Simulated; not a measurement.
# C8H7N: a spread of methods and bases

Aim: run C8H7N under a spread of inputs, and see what each costs and gives.

Program: an electronic-structure code, Gaussian basis. Level of theory: the settings change from run to run. These are calculated values, not measurements.

### 1 The molecule

An earlier PBE0-D4 in a triple-zeta def2 set relaxation fixed the geometry.

SMILES `c1ccc2[nH]ccc2c1`, 16 atoms, charge 0, spin multiplicity 1.

Atoms are counted from 1 here; the program's logs count them from 0.

Bond lengths: C1–C2 1.402 Å, C1–C9 1.379 Å, C1–H10 1.084 Å, C2–C3 1.380 Å, C2–H11 1.084 Å, C3–C4 1.391 Å, C3–H12 1.084 Å, C4–N5 1.369 Å, C4–C8 1.414 Å, N5–C6 1.371 Å, N5–H13 1.003 Å, C6–C7 1.363 Å, C6–H14 1.079 Å, C7–C8 1.428 Å, C7–H15 1.078 Å, C8–C9 1.398 Å, C9–H16 1.084 Å. Angles: C2–C1–C9 121.2°, C2–C1–H10 119.2°, C9–C1–H10 119.7°, C1–C2–C3 121.2°, C1–C2–H11 119.4°, C3–C2–H11 119.4°, C2–C3–C4 117.4°, C2–C3–H12 121.1°, C4–C3–H12 121.5°, C3–C4–N5 130.4°, C3–C4–C8 122.3°, N5–C4–C8 107.2°, C4–N5–C6 109.4°, C4–N5–H13 125.4°, C6–N5–H13 125.2°, N5–C6–C7 109.6°, N5–C6–H14 120.5°, C7–C6–H14 129.8° and more.

As a file:

```xyz
16

C     0.4242   -1.4155    1.6224
C     1.5156   -1.3922    0.7426
C     1.5168   -0.5823   -0.3751
C     0.3944    0.2088   -0.5943
N     0.1153    1.0951   -1.5996
C    -1.1242    1.6426   -1.3919
C    -1.6684    1.1248   -0.2551
C    -0.7175    0.2021    0.2786
C    -0.6871   -0.6294    1.4015
H     0.4591   -2.0642    2.4899
H     2.3743   -2.0220    0.9441
H     2.3622   -0.5662   -1.0540
H     0.7218    1.3111   -2.3685
H    -1.5253    2.3688   -2.0817
H    -2.6352    1.3734    0.1530
H    -1.5259   -0.6548    2.0881
```

### 2 B2GP-PLYP/pcseg-2

Contents of in.yaml:

```yaml
crystal:
  periodic: [false, false, false]
  atoms:
    - {symbol: C, position_ang: [0.424185, -1.415465, 1.622380]}
    - {symbol: C, position_ang: [1.515598, -1.392178, 0.742577]}
    - {symbol: C, position_ang: [1.516784, -0.582331, -0.375075]}
    - {symbol: C, position_ang: [0.394418, 0.208805, -0.594322]}
    - {symbol: N, position_ang: [0.115343, 1.095071, -1.599647]}
    - {symbol: C, position_ang: [-1.124164, 1.642578, -1.391889]}
    - {symbol: C, position_ang: [-1.668409, 1.124754, -0.255122]}
    - {symbol: C, position_ang: [-0.717549, 0.202087, 0.278594]}
    - {symbol: C, position_ang: [-0.687086, -0.629374, 1.401509]}
    - {symbol: H, position_ang: [0.459065, -2.064213, 2.489888]}
    - {symbol: H, position_ang: [2.374276, -2.021997, 0.944123]}
    - {symbol: H, position_ang: [2.362239, -0.566181, -1.053974]}
    - {symbol: H, position_ang: [0.721782, 1.311068, -2.368453]}
    - {symbol: H, position_ang: [-1.525334, 2.368824, -2.081681]}
    - {symbol: H, position_ang: [-2.635229, 1.373378, 0.152951]}
    - {symbol: H, position_ang: [-1.525918, -0.654827, 2.088141]}
basis:
  gaussian: {orbitals: pcseg-2}
hamiltonian: {xc: {name: B2GP-PLYP}}
output: {forces: true}
```

Command:

```
> dft run in.yaml --threads 2 --pin off --events-out ev --progress --plain --max-ram 32768MiB --backend cuda --devices 0, --max-vram 18GiB
```

What it wrote, cut to the lines that bear on the results:

```text
Functional definition: B2GP-PLYP
  name "B2GP-PLYP"
  cite "Karton, Tarnopolsky, Lamère, Schatz & Martin, J. Phys. Chem. A 112, 12868 (2008) doi:10.1021/jp801805p"
  cite "Becke, Phys. Rev. A 38, 3098 (1988) doi:10.1103/PhysRevA.38.3098"
  cite "Lee, Yang & Parr, Phys. Rev. B 37, 785 (1988) doi:10.1103/PhysRevB.37.785"
[...]
2210 factors; integrals over basis functions are off by at most 8.8e-4 eV
[...]
mean field -9876.28996208 eV, -362.9469617165 hartree, gradient 7.1e-6 eV, S^2 0.000000; 0 other end points of the search recorded, 0 dependent functions left out
9 core orbitals not correlated: weight in the atoms' cores, before any rotation towards them, 1.000 or more for the frozen orbitals, at most 0.000 for the correlated occupied ones
reference -9876.29012052 eV, -362.9469675390 hartree; 22, 22 occupied and 337, 337 virtual orbitals, 2210 factors
second order -45.29618032 eV of doubles, -0.00000000 eV of singles
[...]
Total energy: -9892.59674543 eV, -363.5462249517 hartree
Atom 0 at     0.424185    -1.415465     1.622380 Å, force     0.000736    -0.167680     0.230598 eV/Å
Atom 1 at     1.515598    -1.392178     0.742577 Å, force     0.228947    -0.161398     0.044713 eV/Å
Atom 2 at     1.516784    -0.582331    -0.375075 Å, force     0.215358    -0.000656    -0.166517 eV/Å
Atom 3 at     0.394418     0.208805    -0.594322 Å, force     0.009745    -0.059527     0.074707 eV/Å
Atom 4 at     0.115343     1.095071    -1.599647 Å, force     0.204498     0.067483    -0.251933 eV/Å
Atom 5 at    -1.124164     1.642578    -1.391889 Å, force    -0.203988     0.253668    -0.191074 eV/Å
Atom 6 at    -1.668409     1.124754    -0.255122 Å, force    -0.249857     0.041908     0.135951 eV/Å
Atom 7 at    -0.717549     0.202087     0.278594 Å, force     0.000625     0.001818    -0.002741 eV/Å
Atom 8 at    -0.687086    -0.629374     1.401509 Å, force    -0.218420    -0.006502     0.178542 eV/Å
Atom 9 at     0.459065    -2.064213     2.489888 Å, force    -0.006205     0.113910    -0.152253 eV/Å
Atom 10 at     2.374276    -2.021997     0.944123 Å, force    -0.149863     0.110702    -0.036172 eV/Å
Atom 11 at     2.362239    -0.566181    -1.053974 Å, force    -0.140272    -0.003748     0.114080 eV/Å
Atom 12 at     0.721782     1.311068    -2.368453 Å, force    -0.071943    -0.020218     0.083722 eV/Å
Atom 13 at    -1.525334     2.368824    -2.081681 Å, force     0.074412    -0.131823     0.123864 eV/Å
Atom 14 at    -2.635229     1.373378     0.152951 Å, force     0.162705    -0.038461    -0.073279 eV/Å
Atom 15 at    -1.525918    -0.654827     2.088141 Å, force     0.143523     0.000525    -0.112207 eV/Å
Dipole moment:     0.112698     0.215086    -0.384088 e Å
```

Run time: 15 s. Hardware: 1 × H100 (card shared with other runs) with 2 threads of AMD EPYC 7R13, shared host; peak host memory 2.1 GiB.

Largest force 0.377 eV/Å, dipole 2.18 D.

### 3 wB97M-V/ANO-RCC-VTZP

Options: atoms shaken by 0.03 Å.

Contents of in.yaml:

```yaml
crystal:
  periodic: [false, false, false]
  atoms:
    - {symbol: C, position_ang: [0.393683, -1.396136, 1.694729]}
    - {symbol: C, position_ang: [1.561562, -1.409968, 0.699492]}
    - {symbol: C, position_ang: [1.525901, -0.596868, -0.407870]}
    - {symbol: C, position_ang: [0.418906, 0.169929, -0.588452]}
    - {symbol: N, position_ang: [0.187096, 1.113334, -1.573674]}
    - {symbol: C, position_ang: [-1.087785, 1.617919, -1.439116]}
    - {symbol: C, position_ang: [-1.649859, 1.134700, -0.236550]}
    - {symbol: C, position_ang: [-0.685646, 0.191867, 0.302499]}
    - {symbol: C, position_ang: [-0.716027, -0.615413, 1.370960]}
    - {symbol: H, position_ang: [0.460708, -2.062645, 2.467858]}
    - {symbol: H, position_ang: [2.343099, -2.009201, 0.991851]}
    - {symbol: H, position_ang: [2.356613, -0.570229, -1.055279]}
    - {symbol: H, position_ang: [0.687038, 1.288250, -2.358861]}
    - {symbol: H, position_ang: [-1.481499, 2.393056, -2.139115]}
    - {symbol: H, position_ang: [-2.663670, 1.381779, 0.156107]}
    - {symbol: H, position_ang: [-1.506940, -0.638171, 2.053492]}
basis:
  gaussian: {orbitals: ANO-RCC-VTZP}
hamiltonian: {xc: {name: wB97M-V}}
output: {forces: true}
```

Launched as before.

What it wrote, cut to the lines that bear on the results:

```text
Functional definition: wB97M-V
  name "wB97M-V"
  cite "Mardirossian & Head-Gordon, J. Chem. Phys. 144, 214110 (2016) doi:10.1063/1.4952647"
  cite "Becke, J. Chem. Phys. 107, 8554 (1997) doi:10.1063/1.475007"
  cite "Vydrov & Van Voorhis, J. Chem. Phys. 133, 244103 (2010) doi:10.1063/1.3521275"
  # Of w^i u^j: cxij and so on, Table III.
[...]
  gx(w, u) = 1 - cx + cx01*u + cx10*w
  gss(w, u) = css00 + css04*u^4 + css10*w + css20*w^2 + css43*w^4*u^3
  gos(w, u) = cos00 + cos10*w + (cos20 + cos21*u)*w^2 + (cos60 + cos61*u)*w^6
[...]
      + integral(e_c_pw_mod_opposite_spin*gos(b97_w_opposite, b97_u_opposite)) + vv10(b, c)
2294 factors; their error is unknown
611 factors; integrals over basis functions are off by at most 6.9e-6 eV
[...]
Atom 6 at    -1.649859     1.134700    -0.236550 Å, force     0.145758     0.474506    -1.694332 eV/Å
Atom 7 at    -0.685646     0.191867     0.302499 Å, force    -0.424669     1.958005    -3.007363 eV/Å
Atom 8 at    -0.716027    -0.615413     1.370960 Å, force     2.105547    -2.293318     2.548362 eV/Å
Atom 9 at     0.460708    -2.062645     2.467858 Å, force    -0.110960    -1.296967     1.956255 eV/Å
Atom 10 at     2.343099    -2.009201     0.991851 Å, force     1.858222    -1.192483     0.139830 eV/Å
Atom 11 at     2.356613    -0.570229    -1.055279 Å, force     0.750683     0.088308    -0.811463 eV/Å
Atom 12 at     0.687038     1.288250    -2.358861 Å, force     1.994222     0.266190    -2.430621 eV/Å
Atom 13 at    -1.481499     2.393056    -2.139115 Å, force     0.480148    -0.972871     0.749844 eV/Å
Atom 14 at    -2.663670     1.381779     0.156107 Å, force     1.202687    -0.279850    -0.418999 eV/Å
Atom 15 at    -1.506940    -0.638171     2.053492 Å, force    -1.343456     0.145271     0.727214 eV/Å
Dipole moment:     0.111038     0.171399    -0.365739 e Å
```

Wall time 20 s (1 × H100 (card shared with other runs) with 2 threads of AMD EPYC 7R13, shared host); peak host memory 1.6 GiB.

Largest force 5.994 eV/Å, dipole 2.01 D.

### 4 PBE-QIDH/aug-cc-pVDZ

Contents of in.yaml:

```yaml
crystal:
  periodic: [false, false, false]
  atoms:
    - {symbol: C, position_ang: [0.424185, -1.415465, 1.622380]}
    - {symbol: C, position_ang: [1.515598, -1.392178, 0.742577]}
    - {symbol: C, position_ang: [1.516784, -0.582331, -0.375075]}
    - {symbol: C, position_ang: [0.394418, 0.208805, -0.594322]}
    - {symbol: N, position_ang: [0.115343, 1.095071, -1.599647]}
    - {symbol: C, position_ang: [-1.124164, 1.642578, -1.391889]}
    - {symbol: C, position_ang: [-1.668409, 1.124754, -0.255122]}
    - {symbol: C, position_ang: [-0.717549, 0.202087, 0.278594]}
    - {symbol: C, position_ang: [-0.687086, -0.629374, 1.401509]}
    - {symbol: H, position_ang: [0.459065, -2.064213, 2.489888]}
    - {symbol: H, position_ang: [2.374276, -2.021997, 0.944123]}
    - {symbol: H, position_ang: [2.362239, -0.566181, -1.053974]}
    - {symbol: H, position_ang: [0.721782, 1.311068, -2.368453]}
    - {symbol: H, position_ang: [-1.525334, 2.368824, -2.081681]}
    - {symbol: H, position_ang: [-2.635229, 1.373378, 0.152951]}
    - {symbol: H, position_ang: [-1.525918, -0.654827, 2.088141]}
basis:
  gaussian: {orbitals: aug-cc-pVDZ}
hamiltonian: {xc: {name: PBE-QIDH}}
```

Command:

```
> dft run in.yaml --threads 2 --pin off --events-out ev --progress --plain --max-ram 32768MiB --backend cpu
```

What it wrote, cut to the lines that bear on the results:

```text
Functional definition: PBE-QIDH
  name "PBE-QIDH"
  cite "Brémond, Sancho-García, Pérez-Jiménez & Adamo, J. Chem. Phys. 141, 031101 (2014) doi:10.1063/1.4890314"
  cite "Perdew, Burke & Ernzerhof, Phys. Rev. Lett. 77, 3865 (1996) doi:10.1103/PhysRevLett.77.3865"
[...]
2731 factors; integrals over basis functions are off by at most 4.6e-4 eV
[...]
mean field -9873.03394717 eV, -362.8273053758 hartree, gradient 5.5e-6 eV, S^2 0.000000; 0 other end points of the search recorded, 0 dependent functions left out
9 core orbitals not correlated: weight in the atoms' cores, before any rotation towards them, 1.000 or more for the frozen orbitals, at most 0.000 for the correlated occupied ones
reference -9873.03397889 eV, -362.8273065415 hartree; 22, 22 occupied and 239, 239 virtual orbitals, 2731 factors
second order -38.64256458 eV of doubles, -0.00000000 eV of singles
Total energy: -9885.91483375 eV, -363.3006692267 hartree
```

Run time: 41 s. Hardware: 2 threads of AMD EPYC 7R13, shared host; peak memory 1.5 GiB.

### 5 PBEsol/6-31G*

Options: charge +1, multiplicity 2, density fitting with cc-pVTZ-jkfit, finite nuclei, D4 dispersion, the search for lower states set to off.

in.yaml, as its differences from that of step 4:

```diff
@@ -20,3 +20,7 @@
 basis:
-  gaussian: {orbitals: aug-cc-pVDZ}
-hamiltonian: {xc: {name: PBE-QIDH}}
+  gaussian: {orbitals: "6-31G*", fitting: {mean_field: cc-pVTZ-jkfit}, nuclear_model: gaussian}
+total_charge: 1
+magnetization: {spin_polarized: true, initial_magnetization: 1}
+hamiltonian: {xc: {name: PBEsol}, dispersion: d4}
+scf: {lower_state_search: off}
+output: {forces: true}
```

The command is unchanged.

What it wrote, cut to the lines that bear on the results:

```text
Functional definition: PBEsol
  name "PBEsol"
  cite "Perdew et al., Phys. Rev. Lett. 100, 136406 (2008) doi:10.1103/PhysRevLett.100.136406"
  cite "Perdew, Burke & Ernzerhof, Phys. Rev. Lett. 77, 3865 (1996) doi:10.1103/PhysRevLett.77.3865"
  parent pbesol
[...]
921 factors; integrals over basis functions are off by at most 1.3e-1 eV
[...]
mean field -9838.81644282 eV, -361.5698352844 hartree, gradient 7.0e-6 eV, S^2 0.753479; 0 other end points of the search recorded, 0 dependent functions left out
[...]
reference -9838.81647125 eV, -361.5698363290 hartree; 31, 30 occupied and 118, 119 virtual orbitals, 921 factors
Total energy: -9838.97270611 eV, -361.5755778544 hartree
Atom 0 at     0.424185    -1.415465     1.622380 Å, force     1.155853    -0.619969    -0.042843 eV/Å
Atom 1 at     1.515598    -1.392178     0.742577 Å, force    -0.476298    -0.770898     1.432930 eV/Å
[...]
Atom 8 at    -0.687086    -0.629374     1.401509 Å, force    -0.750346     0.365344     0.078929 eV/Å
Atom 9 at     0.459065    -2.064213     2.489888 Å, force     0.017756    -0.260851     0.345906 eV/Å
Atom 10 at     2.374276    -2.021997     0.944123 Å, force     0.354024    -0.266112     0.092041 eV/Å
Atom 11 at     2.362239    -0.566181    -1.053974 Å, force     0.375660     0.001121    -0.293316 eV/Å
Atom 12 at     0.721782     1.311068    -2.368453 Å, force     0.548433     0.266747    -0.793808 eV/Å
Atom 13 at    -1.525334     2.368824    -2.081681 Å, force    -0.183692     0.343356    -0.330865 eV/Å
Atom 14 at    -2.635229     1.373378     0.152951 Å, force    -0.482260     0.126054     0.200832 eV/Å
Atom 15 at    -1.525918    -0.654827     2.088141 Å, force    -0.368282    -0.013643     0.304860 eV/Å
Dipole moment:     0.016084     0.269065    -0.383479 e Å
Checks for a lower state left out: stability, starts, cluster_reference, orbital_swaps, neighbouring_geometries, increment
```

Wall time 3.8 s (2 threads of AMD EPYC 7R13, shared host).

Largest force 2.604 eV/Å, ⟨S²⟩ 0.753.

### 6 revPBE/cc-pVTZ

This run has D3(BJ) with three-body dispersion.

in.yaml, as its differences from that of step 5:

```diff
@@ -20,7 +20,4 @@
 basis:
-  gaussian: {orbitals: "6-31G*", fitting: {mean_field: cc-pVTZ-jkfit}, nuclear_model: gaussian}
-total_charge: 1
-magnetization: {spin_polarized: true, initial_magnetization: 1}
-hamiltonian: {xc: {name: PBEsol}, dispersion: d4}
-scf: {lower_state_search: off}
+  gaussian: {orbitals: cc-pVTZ}
+hamiltonian: {xc: {name: revPBE}, dispersion: d3bjatm}
 output: {forces: true}
```

Command:

```
> dft run in.yaml --threads 2 --pin off --events-out ev --progress --plain --max-ram 32768MiB --backend cuda --devices 0, --max-vram 18GiB
```

What it wrote, cut to the lines that bear on the results:

```text
Functional definition: revPBE
  name "revPBE"
  cite "Zhang & Yang, Phys. Rev. Lett. 80, 890 (1998) doi:10.1103/PhysRevLett.80.890"
  cite "Perdew, Burke & Ernzerhof, Phys. Rev. Lett. 77, 3865 (1996) doi:10.1103/PhysRevLett.77.3865"
[...]
1907 factors; their error is unknown
[...]
mean field -9900.59662185 eV, -363.8402149875 hartree, gradient 4.6e-5 eV, S^2 0.000000; 0 other end points of the search recorded, 0 dependent functions left out
[...]
reference -9900.59667716 eV, -363.8402170203 hartree; 31, 31 occupied and 337, 337 virtual orbitals, 1907 factors
Total energy: -9901.78957174 eV, -363.8840550876 hartree
Atom 0 at     0.424185    -1.415465     1.622380 Å, force     0.095497    -0.268487     0.296012 eV/Å
Atom 1 at     1.515598    -1.392178     0.742577 Å, force     0.291929    -0.287784     0.170080 eV/Å
[...]
Atom 6 at    -1.668409     1.124754    -0.255122 Å, force    -0.450898    -0.051073     0.420333 eV/Å
Atom 7 at    -0.717549     0.202087     0.278594 Å, force    -0.345445     0.018474     0.243079 eV/Å
Atom 8 at    -0.687086    -0.629374     1.401509 Å, force    -0.340411     0.031006     0.221547 eV/Å
Atom 9 at     0.459065    -2.064213     2.489888 Å, force     0.011620    -0.151023     0.199236 eV/Å
Atom 10 at     2.374276    -2.021997     0.944123 Å, force     0.195968    -0.144601     0.047264 eV/Å
Atom 11 at     2.362239    -0.566181    -1.053974 Å, force     0.188326     0.009985    -0.160063 eV/Å
Atom 12 at     0.721782     1.311068    -2.368453 Å, force     0.221031     0.073460    -0.272977 eV/Å
Atom 13 at    -1.525334     2.368824    -2.081681 Å, force    -0.078452     0.159731    -0.159405 eV/Å
Atom 14 at    -2.635229     1.373378     0.152951 Å, force    -0.209724     0.046949     0.098203 eV/Å
Atom 15 at    -1.525918    -0.654827     2.088141 Å, force    -0.195706     0.001949     0.149318 eV/Å
Dipole moment:     0.109780     0.224027    -0.394156 e Å
```

It took 9 s on 1 × H100 (card shared with other runs) with 2 threads of AMD EPYC 7R13, shared host; peak host memory 0.88 GiB.

Largest force 0.854 eV/Å, dipole 2.24 D.

### 7 wB97X-V/pcseg-2

This run has the search for lower states set to off.

in.yaml, as its differences from that of step 6:

```diff
@@ -20,4 +20,4 @@
 basis:
-  gaussian: {orbitals: cc-pVTZ}
-hamiltonian: {xc: {name: revPBE}, dispersion: d3bjatm}
-output: {forces: true}
+  gaussian: {orbitals: pcseg-2}
+hamiltonian: {xc: {name: wB97X-V}}
+scf: {lower_state_search: off}
```

Launched as before.

What it wrote, cut to the lines that bear on the results:

```text
Functional definition: wB97X-V
  name "wB97X-V"
  cite "Mardirossian & Head-Gordon, Phys. Chem. Chem. Phys. 16, 9904 (2014) doi:10.1039/C3CP54374A"
  cite "Becke, J. Chem. Phys. 107, 8554 (1997) doi:10.1063/1.475007"
  cite "Vydrov & Van Voorhis, J. Chem. Phys. 133, 244103 (2010) doi:10.1063/1.3521275"
[...]
      + integral(e_c_pw_opposite_spin*poly(b97_u_opposite, cos0, cos1)) + vv10(b, c)
[...]
1796 factors; their error is unknown
487 factors; integrals over basis functions are off by at most 1.1e-5 eV
[...]
mean field -9900.59065138 eV, -363.8399955768 hartree, gradient 4.4e-6 eV, S^2 0.000000; 0 other end points of the search recorded, 0 dependent functions left out
reference -9900.59064866 eV, -363.8399954768 hartree; 31, 31 occupied and 337, 337 virtual orbitals, 1796 factors
Total energy: -9900.59064866 eV, -363.8399954768 hartree
Checks for a lower state left out: stability, starts, cluster_reference, orbital_swaps, neighbouring_geometries, increment
```

Run time: 9 s. Hardware: 1 × H100 (card shared with other runs) with 2 threads of AMD EPYC 7R13, shared host; peak host memory 0.93 GiB.

### 8 B2GP-PLYP/aug-cc-pVTZ

Options: charge +1, multiplicity 2.

in.yaml, as its differences from that of step 7:

```diff
@@ -20,4 +20,6 @@
 basis:
-  gaussian: {orbitals: pcseg-2}
-hamiltonian: {xc: {name: wB97X-V}}
-scf: {lower_state_search: off}
+  gaussian: {orbitals: aug-cc-pVTZ}
+total_charge: 1
+magnetization: {spin_polarized: true, initial_magnetization: 1}
+hamiltonian: {xc: {name: B2GP-PLYP}}
+output: {forces: true}
```

Same command.

What it wrote, cut to the lines that bear on the results:

```text
Functional definition: B2GP-PLYP
  name "B2GP-PLYP"
  cite "Karton, Tarnopolsky, Lamère, Schatz & Martin, J. Phys. Chem. A 112, 12868 (2008) doi:10.1021/jp801805p"
  cite "Becke, Phys. Rev. A 38, 3098 (1988) doi:10.1103/PhysRevA.38.3098"
  cite "Lee, Yang & Parr, Phys. Rev. B 37, 785 (1988) doi:10.1103/PhysRevB.37.785"
[...]
3334 factors; integrals over basis functions are off by at most 1.0e-3 eV
[...]
mean field -9869.12304145 eV, -362.6835822415 hartree, gradient 7.2e-6 eV, S^2 0.833529; 4 other end points of the search recorded, 0 dependent functions left out
9 core orbitals not correlated: weight in the atoms' cores, before any rotation towards them, 1.000 or more for the frozen orbitals, at most 0.000 for the correlated occupied ones
reference -9869.12320146 eV, -362.6835881216 hartree; 22, 21 occupied and 544, 545 virtual orbitals, 3334 factors
[...]
Atom 6 at    -1.668409     1.124754    -0.255122 Å, force    -0.391285    -1.170054     1.916909 eV/Å
Atom 7 at    -0.717549     0.202087     0.278594 Å, force     0.254189     0.236870    -0.523802 eV/Å
Atom 8 at    -0.687086    -0.629374     1.401509 Å, force    -0.751570     0.328770     0.130316 eV/Å
Atom 9 at     0.459065    -2.064213     2.489888 Å, force     0.009039     0.128448    -0.184151 eV/Å
Atom 10 at     2.374276    -2.021997     0.944123 Å, force    -0.150785     0.095662    -0.014739 eV/Å
Atom 11 at     2.362239    -0.566181    -1.053974 Å, force    -0.114483    -0.010321     0.103141 eV/Å
Atom 12 at     0.721782     1.311068    -2.368453 Å, force     0.064466     0.135662    -0.237204 eV/Å
Atom 13 at    -1.525334     2.368824    -2.081681 Å, force     0.062196    -0.093587     0.080617 eV/Å
Atom 14 at    -2.635229     1.373378     0.152951 Å, force     0.083951    -0.005685    -0.057265 eV/Å
Atom 15 at    -1.525918    -0.654827     2.088141 Å, force     0.133769    -0.019880    -0.076495 eV/Å
Dipole moment:     0.013248     0.268572    -0.380593 e Å
```

It took 34 s on 1 × H100 (card shared with other runs) with 2 threads of AMD EPYC 7R13, shared host; peak host memory 6.3 GiB.

Largest force 3.372 eV/Å, ⟨S²⟩ 0.834.

[end of part 1 of 2]
